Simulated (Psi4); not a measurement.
# CH6Ge (methyl germane): BLYP/def2-SVPD

Aim: the vertical singlet–triplet gap of CH6Ge (methyl germane) at BLYP/def2-SVPD, from 2 runs. 

Program for the calculation: Psi4 1.11.

5 further runs of the same task are left out: 2 that didn't finish, 3 set aside as unsound or not needed.

**The experiment to reproduce.**

From NIST CCCBDB, for the gas: dipole moment 0.64 D.

The runs below are set against these values where they give the same quantity.

## Step 1: The structure to begin with

CH6Ge: 8 atoms, total charge 0, spin state singlet. As SMILES, `[CH3][GeH3]`. The coordinates come from a PBE0-D4/def2-TZVP relaxation.

Bond lengths: C1–Ge2 1.953 Å, C1–H3 1.090 Å, C1–H4 1.090 Å, C1–H5 1.091 Å, Ge2–H6 1.539 Å, Ge2–H7 1.539 Å, Ge2–H8 1.539 Å. Some angles: C1–Ge2–H6 110.4°, C1–Ge2–H7 110.4°, C1–Ge2–H8 110.4°, Ge2–C1–H3 110.3°, Ge2–C1–H4 110.3°, Ge2–C1–H5 110.3°, H6–Ge2–H7 108.5°, H6–Ge2–H8 108.5°, H7–Ge2–H8 108.5°, H3–C1–H4 108.6°.

## Step 2: Energy and forces at BLYP/def2-SVPD

Input file calc.in:

```
memory 1600 mb

molecule {
  0 1
  C
  Ge 1 r2
  H 1 r3 2 a3
  H 1 r4 3 a4 2 d4
  H 1 r5 3 a5 4 d5
  H 2 r6 1 a6 3 d6
  H 2 r7 6 a7 1 d7
  H 2 r8 7 a8 6 d8

  r2 = 1.952803
  r3 = 1.090398
  a3 = 110.30012
  r4 = 1.09046
  a4 = 108.63383
  d4 = -121.00575
  r5 = 1.090551
  a5 = 108.62587
  d5 = -117.99856
  r6 = 1.539319
  a6 = 110.41329
  d6 = -59.81003
  r7 = 1.539302
  a7 = 108.5094
  d7 = 121.14125
  r8 = 1.539231
  a8 = 108.50909
  d8 = -117.71891
  units angstrom
  symmetry c1
}

set basis def2-SVPD
set puream true
set e_convergence 1e-09
set d_convergence 1e-08
set scf_type pk
set dft_radial_points 99
set dft_spherical_points 590

e, wfn = gradient('blyp', return_wfn=True)
oeprop(wfn, 'MAYER_INDICES', 'LOWDIN_CHARGES', 'MULLIKEN_CHARGES', title='BLYP')
```

Started as:

```sh
$ psi4 -n 1 calc.in calc.out
```

calc.out:

```text
[...]
  Running in c1 symmetry.
[...]
  Nuclear repulsion =  119.994923562683525
[...]
  Multiplicity = 1
[...]
  Nalpha       = 22
  Nbeta        = 22
[...]
    Number of basis functions: 106
[...]
   @RKS iter   1: -2116.67895807372770   -1.52192e+00   2.46721e-02 DIIS/ADIIS
[...]
   @RKS iter  12: -2118.43209172521301   -3.18323e-12   3.39577e-09 DIIS
[...]
    Orbital Energies [Eh]
    ---------------------
    Doubly Occupied:
       1A   -397.137204     2A    -49.164008     3A    -43.801570
       4A    -43.801569     5A    -43.801365     6A     -9.919466
       7A     -5.953574     8A     -4.174957     9A     -4.174957
      10A     -4.174498    11A     -1.085032    12A     -1.085031
      13A     -1.084607    14A     -1.082493    15A     -1.082492
      16A     -0.623682    17A     -0.478978    18A     -0.363716
      19A     -0.363694    20A     -0.286803    21A     -0.286793
      22A     -0.278042
[...]
  @RKS Final Energy: -2118.43209172521301
   => Energetics <=
    Nuclear Repulsion Energy =            119.9949235626835247
    One-Electron Energy =               -3187.3974474631040721
    Two-Electron Energy =                1035.6228509031082012
    DFT Exchange-Correlation Energy =     -86.6524187279010079
    Empirical Dispersion Energy =           0.0000000000000000
    VV10 Nonlocal Energy =                  0.0000000000000000
    Total Energy =                      -2118.4320917252130130
[...]
 Multipole Moments:
 ------------------------------------------------------------------------------------
     Multipole            Electronic (a.u.)      Nuclear  (a.u.)        Total (a.u.)
 ------------------------------------------------------------------------------------
 L = 1.  Multiply by 2.5417464519 to convert [e a0] to [Debye]
 Dipole X            :         -0.0000095           -0.0000717           -0.0000813
 Dipole Y            :          0.0000938           -0.0000759            0.0000179
 Dipole Z            :          5.9370052           -6.2223594           -0.2853542
 Magnitude           :                                                    0.2853542
[...]
  -Total Gradient:
     Atom            X                  Y                   Z
    ------   -----------------  -----------------  -----------------
       1        0.000056672499     0.000064978109    -0.000931214235
       2       -0.000025406980     0.000006293985    -0.005694250983
       3       -0.000001075136    -0.009169685671     0.003895424564
       4       -0.007906310819     0.004561486016     0.003883652025
       5        0.007854112458     0.004545442494     0.003862854613
       6       -0.003518509084    -0.002043952643    -0.001670288935
       7       -0.000011272318     0.004073993245    -0.001669182645
       8        0.003551604526    -0.002038725620    -0.001677346252
[...]
  Mulliken Charges: (a.u.)
   Center  Symbol    Alpha    Beta     Spin     Total
       1     C     2.74223  2.74223  0.00000  0.51555
       2    GE    16.32986 16.32986  0.00000 -0.65973
       3     H     0.58077  0.58077  0.00000 -0.16154
       4     H     0.58068  0.58068  0.00000 -0.16136
       5     H     0.58054  0.58054  0.00000 -0.16109
       6     H     0.39532  0.39532  0.00000  0.20937
       7     H     0.39531  0.39531  0.00000  0.20938
       8     H     0.39529  0.39529  0.00000  0.20941
   Total alpha = 22.00000, Total beta = 22.00000, Total charge =  0.00000
[...]
```

Run time: 28 s. Hardware: 1 thread of Intel Xeon Platinum 8488C (Sapphire Rapids), shared host; peak memory 0.67 GiB.

## Step 3: The triplet: the energy at UBLYP/def2-SVPD

Input file run.py:

```python
import psi4

psi4.set_memory('1600 MB')
psi4.set_num_threads(1)
psi4.set_output_file('output.dat', False)

geom = psi4.geometry("""
0 3
C     -0.58751585     0.35961488    -1.83567996
Ge     0.56105969    -0.34374118     1.60003111
H     -2.60801102     0.76382730    -1.84531756
H      0.41347208     1.98836983    -2.60479849
H     -0.23545988    -1.26498267    -3.05379742
H      0.05801459     1.94301640     3.32610695
H      3.41492408    -0.90631265     1.62081810
H     -0.84225093    -2.64788425     2.68737952
units bohr
symmetry c1
""")

options = {'basis': 'def2-SVPD', 'reference': 'uks', 'puream': True, 'e_convergence': 1e-09, 'd_convergence': 1e-08, 'scf_type': 'pk', 'dft_radial_points': 99, 'dft_spherical_points': 590, 'maxiter': 200}
psi4.set_options(options)

E, wfn = psi4.energy('BLYP', molecule=geom, return_wfn=True)
psi4.oeprop(wfn, 'QUADRUPOLE', 'MULLIKEN_CHARGES', 'LOWDIN_CHARGES', title='BLYP')
print(f'BLYP energy: {E:.10f} Eh')
for k, v in sorted(psi4.core.scalar_variables().items()):
    print(f'{k:45s} {v:18.10f}')
```

Started as:

```sh
$ python run.py
```

output.dat, shortened:

```text
[...]
  Running in c1 symmetry.
[...]
  Nuclear repulsion =  119.994906979970438
[...]
  Multiplicity = 3
[...]
  Nalpha       = 23
  Nbeta        = 21
[...]
    Number of basis functions: 106
[...]
   @UKS iter   1: -2116.21307989639809   -1.05604e+00   2.50696e-02 ADIIS/DIIS
[...]
   @UKS iter  63: -2118.15779827420556   -4.22915e-11   1.70979e-09 DIIS
[...]
   @S^2 Observed:                2.003821969E+00
[...]
  @UKS Final Energy: -2118.15779827420556
   => Energetics <=
    Nuclear Repulsion Energy =            119.9949069799704375
    One-Electron Energy =               -3184.5651900773200396
    Two-Electron Energy =                1032.9331702029232929
    DFT Exchange-Correlation Energy =     -86.5206853797794793
    Empirical Dispersion Energy =           0.0000000000000000
    VV10 Nonlocal Energy =                  0.0000000000000000
    Total Energy =                      -2118.1577982742055610
[...]
 Multipole Moments:
 ------------------------------------------------------------------------------------
     Multipole            Electronic (a.u.)      Nuclear  (a.u.)        Total (a.u.)
 ------------------------------------------------------------------------------------
 L = 1.  Multiply by 2.5417464519 to convert [e a0] to [Debye]
 Dipole X            :          1.9019540           -1.9366215           -0.0346675
 Dipole Y            :         -1.1438812            1.1858883            0.0420071
 Dipole Z            :          5.6551173           -5.7931803           -0.1380631
 Magnitude           :                                                    0.1484178
 L = 2.  Multiply by 1.3450342976 to convert [e a0^2] to [Debye ang]
 Quadrupole XX       :        -52.3809315           26.7679389          -25.6129927
 Quadrupole XY       :          6.0021225           -6.1344432           -0.1323207
[...]
  Mulliken Charges: (a.u.)
   Center  Symbol    Alpha    Beta     Spin     Total
       1     C     3.22991  2.62605  0.60386  0.14405
       2    GE    16.67321 15.99478  0.67844 -0.66799
       3     H     0.52028  0.52105 -0.00077 -0.04133
       4     H     0.51918  0.54655 -0.02737 -0.06574
       5     H     0.52025  0.52050 -0.00026 -0.04075
       6     H     0.52220  0.25796  0.26424  0.21984
       7     H     0.52210  0.25805  0.26405  0.21986
       8     H     0.49287  0.27507  0.21780  0.23206
   Total alpha = 23.00000, Total beta = 21.00000, Total charge = -0.00000
[...]
```

The script printed:

```text
BLYP energy: -2118.1577982742 Eh
CURRENT ENERGY                                  -2118.1577982742
CURRENT REFERENCE ENERGY                        -2118.1577982742
DD SOLVATION ENERGY                                 0.0000000000
DFT FUNCTIONAL TOTAL ENERGY                     -2118.1577982742
DFT TOTAL ENERGY                                -2118.1577982742
DFT VV10 ENERGY                                     0.0000000000
DFT XC ENERGY                                     -86.5206853798
GRID ELECTRONS ALPHA                               22.9999995137
GRID ELECTRONS BETA                                20.9999998535
GRID ELECTRONS TOTAL                               43.9999993672
NUCLEAR REPULSION ENERGY                          119.9949069800
ONE-ELECTRON ENERGY                             -3184.5651900773
PCM POLARIZATION ENERGY                             0.0000000000
PE ENERGY                                           0.0000000000
SCF ITERATION ENERGY                            -2118.1577982742
SCF ITERATIONS                                     63.0000000000
SCF TOTAL ENERGY                                -2118.1577982742
TWO-ELECTRON ENERGY                              1032.9331702029
XC GRID RADIAL POINTS                              99.0000000000
XC GRID SPHERICAL POINTS                          590.0000000000
XC GRID TOTAL POINTS                           446334.0000000000
```

It took 2.4 min on 1 thread of Intel Xeon Platinum 8488C (Sapphire Rapids), shared host; peak memory 0.67 GiB.

## Step 4: Summary of results

At BLYP/def2-SVPD:

| quantity | value |
| --- | --- |
| singlet: total energy | -2118.43209 Eh |
| singlet: dipole moment | 0.73 D |
| singlet: HOMO energy | -7.57 eV |
| singlet: LUMO energy | -0.29 eV |
| singlet: HOMO–LUMO gap | 7.28 eV |
| singlet: largest force on an atom | 0.512 eV/Å |
| triplet: total energy | -2118.15780 Eh |
| triplet: dipole moment | 0.38 D |
| triplet: HOMO energy (highest over α and β) | -1.34 eV |
| triplet: ⟨S²⟩ | 2.004 |
| vertical energy of the triplet above the singlet | 7.464 eV |

At this shape the triplet lies 7.46 eV (172 kcal/mol) above the singlet. The largest force (singlet) is 0.51 eV/Å: the shape isn't a stationary point for this species at this level. Mulliken charges (singlet) run from -0.66 on Ge2 to +0.52 on C1; in a basis this large or diffuse they mean little. At BLYP/def2-SVPD: Experiment gives 0.64 D for the dipole moment (NIST CCCBDB), so the computed value is 0.09 D (13 %) too high. Mulliken charges (triplet) run from -0.67 on Ge2 to +0.23 on H8; in a basis this large or diffuse they mean little.
